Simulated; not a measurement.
# C5H7O2−: one molecule under many settings, part 2 of 2

Gaussian basis; the settings change from run to run.

## Step 6: revPBE0/STO-3G

Set apart from the defaults: D4 dispersion.

File in.yaml:

```yaml
crystal:
  periodic: [false, false, false]
  atoms:
    - {symbol: C, position_ang: [1.227710, -1.979276, 0.434163]}
    - {symbol: C, position_ang: [0.691146, -0.553022, 0.303630]}
    - {symbol: O, position_ang: [1.413242, 0.347601, 0.777846]}
    - {symbol: C, position_ang: [-0.555182, -0.422852, -0.336859]}
    - {symbol: C, position_ang: [-1.275099, 0.775409, -0.586798]}
    - {symbol: C, position_ang: [-0.679582, 2.094847, -0.132949]}
    - {symbol: O, position_ang: [-2.376946, 0.797570, -1.163493]}
    - {symbol: H, position_ang: [0.562838, -2.735481, 0.010293]}
    - {symbol: H, position_ang: [1.393927, -2.198508, 1.493445]}
    - {symbol: H, position_ang: [2.201474, -2.037229, -0.062126]}
    - {symbol: H, position_ang: [-1.041415, -1.327554, -0.688630]}
    - {symbol: H, position_ang: [-1.369716, 2.897211, -0.402010]}
    - {symbol: H, position_ang: [0.299944, 2.255093, -0.589982]}
    - {symbol: H, position_ang: [-0.492331, 2.086180, 0.943469]}
basis:
  gaussian: {orbitals: STO-3G}
total_charge: -1
hamiltonian: {xc: {name: revPBE0}, dispersion: d4}
```

Launch:

```bash
dft run in.yaml --threads 4 --pin off --events-out ev --progress --plain --max-ram 11315MiB
```

The log of the run, shortened:

```text
Functional definition: revPBE0
  name "revPBE0"
  cite "Zhang & Yang, Phys. Rev. Lett. 80, 890 (1998) doi:10.1103/PhysRevLett.80.890"
  cite "Adamo & Barone, J. Chem. Phys. 110, 6158 (1999) doi:10.1063/1.478522"
  cite "Perdew, Burke & Ernzerhof, Phys. Rev. Lett. 77, 3865 (1996) doi:10.1103/PhysRevLett.77.3865"
[...]
599 factors; integrals over basis functions are off by at most 5.0e-5 eV
[...]
mean field -9265.98996926 eV, -340.5188506567 hartree, gradient 1.2e-5 eV, S^2 0.000000; 0 other end points of the search recorded, 0 dependent functions left out
reference -9265.98999154 eV, -340.5188514754 hartree; 27, 27 occupied and 15, 15 virtual orbitals, 599 factors
Total energy: -9266.75149614 eV, -340.5468362535 hartree
```

Wall time 0.6 s (4 threads of Arm Neoverse V2, shared host).

## Step 7: BLYP/6-31++G**

This run has a grid of angular degree 11.

Changes to in.yaml since step 6:

```diff
@@ -18,4 +18,5 @@
 basis:
-  gaussian: {orbitals: STO-3G}
+  gaussian: {orbitals: "6-31++G**", final_grid: {core_spheres: 5, valence_spheres: 4, degree: 11}}
 total_charge: -1
-hamiltonian: {xc: {name: revPBE0}, dispersion: d4}
+hamiltonian: {xc: {name: BLYP}}
+output: {forces: true}
```

The command is unchanged.

The log of the run, shortened:

```text
Functional definition: BLYP
  name "BLYP"
  cite "Becke, Phys. Rev. A 38, 3098 (1988) doi:10.1103/PhysRevA.38.3098"
  cite "Lee, Yang & Parr, Phys. Rev. B 37, 785 (1988) doi:10.1103/PhysRevB.37.785"
[...]
1700 factors; their error is unknown
[...]
mean field -9392.06542653 eV, -345.1520382545 hartree, gradient 4.3e-5 eV, S^2 0.000000; 0 other end points of the search recorded, 0 dependent functions left out
[...]
reference -9392.06591347 eV, -345.1520561491 hartree; 27, 27 occupied and 148, 148 virtual orbitals, 1700 factors
Total energy: -9392.06591347 eV, -345.1520561491 hartree
Atom 0 at     1.227710    -1.979276     0.434163 Å, force    -0.066398     0.322024    -0.005806 eV/Å
Atom 1 at     0.691146    -0.553022     0.303630 Å, force    -0.455696    -1.168930    -0.361792 eV/Å
Atom 2 at     1.413242     0.347601     0.777846 Å, force     1.067826     1.366171     0.703021 eV/Å
[...]
Atom 4 at    -1.275099     0.775409    -0.586798 Å, force     0.971260     0.182947     0.524151 eV/Å
Atom 5 at    -0.679582     2.094847    -0.132949 Å, force     0.158718     0.586609     0.141937 eV/Å
Atom 6 at    -2.376946     0.797570    -1.163493 Å, force    -1.855180    -0.182732    -0.989702 eV/Å
Atom 7 at     0.562838    -2.735481     0.010293 Å, force    -0.138107    -0.457958    -0.117650 eV/Å
Atom 8 at     1.393927    -2.198508     1.493445 Å, force     0.100475    -0.225713     0.390157 eV/Å
Atom 9 at     2.201474    -2.037229    -0.062126 Å, force     0.393897    -0.165628    -0.167578 eV/Å
Atom 10 at    -1.041415    -1.327554    -0.688630 Å, force    -0.377817    -0.076083    -0.205413 eV/Å
Atom 11 at    -1.369716     2.897211    -0.402010 Å, force    -0.225916     0.209601    -0.089141 eV/Å
Atom 12 at     0.299944     2.255093    -0.589982 Å, force     0.336809     0.103938    -0.132872 eV/Å
Atom 13 at    -0.492331     2.086180     0.943469 Å, force     0.079673     0.033261     0.358689 eV/Å
Dipole moment:     0.307086    -0.264539     0.133491 e Å
```

Wall time 1.4 s (4 threads of Arm Neoverse V2, shared host).

Largest force 2.111 eV/Å.

## Step 8: HSE06/cc-pVTZ-DK

Set apart from the defaults: charge 0, multiplicity 2, D4 dispersion.

Changes to in.yaml since step 7:

```diff
@@ -18,5 +18,5 @@
 basis:
-  gaussian: {orbitals: "6-31++G**", final_grid: {core_spheres: 5, valence_spheres: 4, degree: 11}}
-total_charge: -1
-hamiltonian: {xc: {name: BLYP}}
+  gaussian: {orbitals: cc-pVTZ-DK}
+magnetization: {spin_polarized: true, initial_magnetization: 1}
+hamiltonian: {xc: {name: HSE06}, dispersion: d4}
 output: {forces: true}
```

Same command.

The log of the run:

```text
Functional definition: HSE06
  name "HSE06"
  cite "Heyd, Scuseria & Ernzerhof, J. Chem. Phys. 118, 8207 (2003) doi:10.1063/1.1564060"
  cite "Krukau, Vydrov, Izmaylov & Scuseria, J. Chem. Phys. 125, 224106 (2006) doi:10.1063/1.2404663"
  cite "Heyd & Scuseria, J. Chem. Phys. 120, 7274 (2004) doi:10.1063/1.1668634"
  cite "Ernzerhof & Perdew, J. Chem. Phys. 109, 3313 (1998) doi:10.1063/1.476928"
  cite "Perdew, Burke & Ernzerhof, Phys. Rev. Lett. 77, 3865 (1996) doi:10.1103/PhysRevLett.77.3865"
  parent pbe
  parameter a = 0.25
  parameter omega = 0.11/bohr
  # The whole range is PBE's own exchange, as in plane waves. The composition of these papers is wPBEh.
  exchange = pbe_x - a*pbe_x_sr(omega) + a*exact_x_sr(omega)
  correlation = pbe_c
1624 factors; their error is unknown
125 factors; integrals over basis functions are off by at most 3.3e-7 eV
mean field evaluation 1: about -9378.6629 eV, gradient 5.0e1 eV
mean field evaluation 2: about -9373.9990 eV, gradient 6.0e1 eV
mean field evaluation 4: about -9388.5549 eV, gradient 3.5e0 eV
mean field evaluation 8: about -9388.6143 eV, gradient 3.0e-1 eV
mean field evaluation 16: about -9388.6014 eV, gradient 4.1e-3 eV
mean field evaluation 32: about -9388.4349 eV, gradient 8.5e-1 eV
mean field -9388.60138337 eV, -345.0247370161 hartree, gradient 2.6e-5 eV, S^2 0.784810; 4 other end points of the search recorded, 0 dependent functions left out
the calculation of the forces begins
reference -9388.60142200 eV, -345.0247384361 hartree; 27, 26 occupied and 281, 282 virtual orbitals, 1624 factors
Total energy: -9388.82728828 eV, -345.0330388687 hartree
Relativity: scalar
Atom 0 at     1.227710    -1.979276     0.434163 Å, force    -0.156712     0.152865    -0.065212 eV/Å
Atom 1 at     0.691146    -0.553022     0.303630 Å, force     2.609646    -0.660928     1.299586 eV/Å
Atom 2 at     1.413242     0.347601     0.777846 Å, force    -1.341670    -0.435888    -0.750760 eV/Å
Atom 3 at    -0.555182    -0.422852    -0.336859 Å, force    -1.045674    -0.482783    -0.600545 eV/Å
Atom 4 at    -1.275099     0.775409    -0.586798 Å, force    -1.117605     2.387070    -0.334860 eV/Å
Atom 5 at    -0.679582     2.094847    -0.132949 Å, force    -0.101762    -0.174980    -0.069258 eV/Å
Atom 6 at    -2.376946     0.797570    -1.163493 Å, force     1.162058    -0.837999     0.522133 eV/Å
Atom 7 at     0.562838    -2.735481     0.010293 Å, force     0.077861     0.056786     0.046474 eV/Å
Atom 8 at     1.393927    -2.198508     1.493445 Å, force    -0.028189     0.043704    -0.104334 eV/Å
Atom 9 at     2.201474    -2.037229    -0.062126 Å, force    -0.104353     0.028858     0.042287 eV/Å
Atom 10 at    -1.041415    -1.327554    -0.688630 Å, force     0.051589     0.023489     0.028994 eV/Å
Atom 11 at    -1.369716     2.897211    -0.402010 Å, force     0.105792    -0.124201     0.040871 eV/Å
Atom 12 at     0.299944     2.255093    -0.589982 Å, force    -0.060745     0.009400    -0.015897 eV/Å
Atom 13 at    -0.492331     2.086180     0.943469 Å, force    -0.050237     0.014607    -0.039477 eV/Å
Dipole moment:     0.219436    -0.417869     0.070729 e Å
```

Wall time 22 s (4 threads of Arm Neoverse V2, shared host); peak memory 1.3 GiB.

Largest force 2.989 eV/Å, dipole 2.29 D, ⟨S²⟩ 0.785.

## Step 9: MP2/aug-cc-pVDZ

This run has multiplicity 3.

Changes to in.yaml since step 8:

```diff
@@ -18,5 +18,6 @@
 basis:
-  gaussian: {orbitals: cc-pVTZ-DK}
-magnetization: {spin_polarized: true, initial_magnetization: 1}
-hamiltonian: {xc: {name: HSE06}, dispersion: d4}
-output: {forces: true}
+  gaussian: {orbitals: aug-cc-pVDZ}
+total_charge: -1
+magnetization: {spin_polarized: true, initial_magnetization: 2}
+hamiltonian: {xc: {name: HF}}
+correlation: {method: mp2}
```

The command is unchanged.

The log of the run, shortened:

```text
Functional definition: HF
  name "HF"
  cite "Fock, Z. Phys. 61, 126 (1930) doi:10.1007/BF01340294"
  parent pbe
[...]
2219 factors; integrals over basis functions are off by at most 7.2e-4 eV
[...]
mean field -9336.93336269 eV, -343.1259722781 hartree, gradient 2.0e-6 eV, S^2 2.308730; 22 other end points of the search recorded, 0 dependent functions left out
7 core orbitals not correlated: weight in the atoms' cores, before any rotation towards them, 1.000 or more for the frozen orbitals, at most 0.000 for the correlated occupied ones
reference -9336.93336269 eV, -343.1259722781 hartree; 21, 19 occupied and 196, 198 virtual orbitals, 2219 factors
second order -28.19379248 eV of doubles, -0.00000000 eV of singles
Total energy: -9365.12715517 eV, -344.1620750414 hartree
```

It took 59 s on 4 threads of Arm Neoverse V2, shared host.

⟨S²⟩ 2.309. The spin excess of 0.31 shows a contaminated determinant.

## Step 10: LC-wPBE/aug-cc-pVTZ

Changes to in.yaml since step 9:

```diff
@@ -18,6 +18,4 @@
 basis:
-  gaussian: {orbitals: aug-cc-pVDZ}
+  gaussian: {orbitals: aug-cc-pVTZ}
 total_charge: -1
-magnetization: {spin_polarized: true, initial_magnetization: 2}
-hamiltonian: {xc: {name: HF}}
-correlation: {method: mp2}
+hamiltonian: {xc: {name: LC-wPBE}}
```

Same command.

The log of the run, shortened:

```text
Functional definition: LC-wPBE
  name "LC-wPBE"
  cite "Vydrov & Scuseria, J. Chem. Phys. 125, 234109 (2006) doi:10.1063/1.2409292"
  cite "Heyd & Scuseria, J. Chem. Phys. 120, 7274 (2004) doi:10.1063/1.1668634"
  cite "Ernzerhof & Perdew, J. Chem. Phys. 109, 3313 (1998) doi:10.1063/1.476928"
  cite "Perdew, Burke & Ernzerhof, Phys. Rev. Lett. 77, 3865 (1996) doi:10.1103/PhysRevLett.77.3865"
  parent pbe
[...]
1871 factors; their error is unknown
1005 factors; integrals over basis functions are off by at most 3.9e-5 eV
[...]
mean field -9391.91303771 eV, -345.1464380687 hartree, gradient 6.4e-5 eV, S^2 0.000000; 0 other end points of the search recorded, 0 dependent functions left out
reference -9391.91303773 eV, -345.1464380692 hartree; 27, 27 occupied and 456, 456 virtual orbitals, 1871 factors
Total energy: -9391.91303773 eV, -345.1464380692 hartree
```

Run time: 13 s. Hardware: 4 threads of Arm Neoverse V2, shared host; peak memory 2.1 GiB.

## Step 11: All runs side by side

| level | charge | multiplicity | geometry | functions | energy (eV) | time |
| --- | --- | --- | --- | --- | --- | --- |
| wPBEh/cc-pVTZ | 0 | 2 | relaxed | 308 | -9385.072 | 20 s |
| HF/cc-pVTZ | 0 | 2 | shaken | 308 | -9333.305 | 53 s |
| HF/aug-cc-pVTZ | -2 | 2 | scaled | 483 | -9336.892 | 4.2 min |
| PBE/x2c-TZVPPall | -1 | 1 | scaled | 315 | -9391.282 | 31 s |
| revPBE0/STO-3G | -1 | 1 | relaxed | 42 | -9266.751 | 0.6 s |
| BLYP/6-31++G** | -1 | 1 | relaxed | 175 | -9392.066 | 1.4 s |
| HSE06/cc-pVTZ-DK | 0 | 2 | relaxed | 308 | -9388.827 | 22 s |
| MP2/aug-cc-pVDZ | -1 | 3 | relaxed | 224 | -9365.127 | 59 s |
| LC-wPBE/aug-cc-pVTZ | -1 | 1 | relaxed | 483 | -9391.913 | 13 s |

## Step 12: What came out

The summary covers parts 1 to 2.

| quantity | value |
| --- | --- |
| runs | 9 |
| quickest | revPBE0/STO-3G, 0.6 s |
| slowest | HF/aug-cc-pVTZ, 4.2 min |
| spread of total energies, same state and geometry | 125.3 eV |

**Reading.** HF/aug-cc-pVTZ took 420 times as long as revPBE0/STO-3G. The jobs differ in tasks and options as well as level. The totals spread over 125 eV; they can't be compared across methods or bases. At the PBE0-D4/def2-TZVPD geometry and in the same state, the sound runs without point charges leave forces up to 2.11 eV/Å (BLYP/6-31++G**), against 5.8 eV/Å where the atoms were moved.
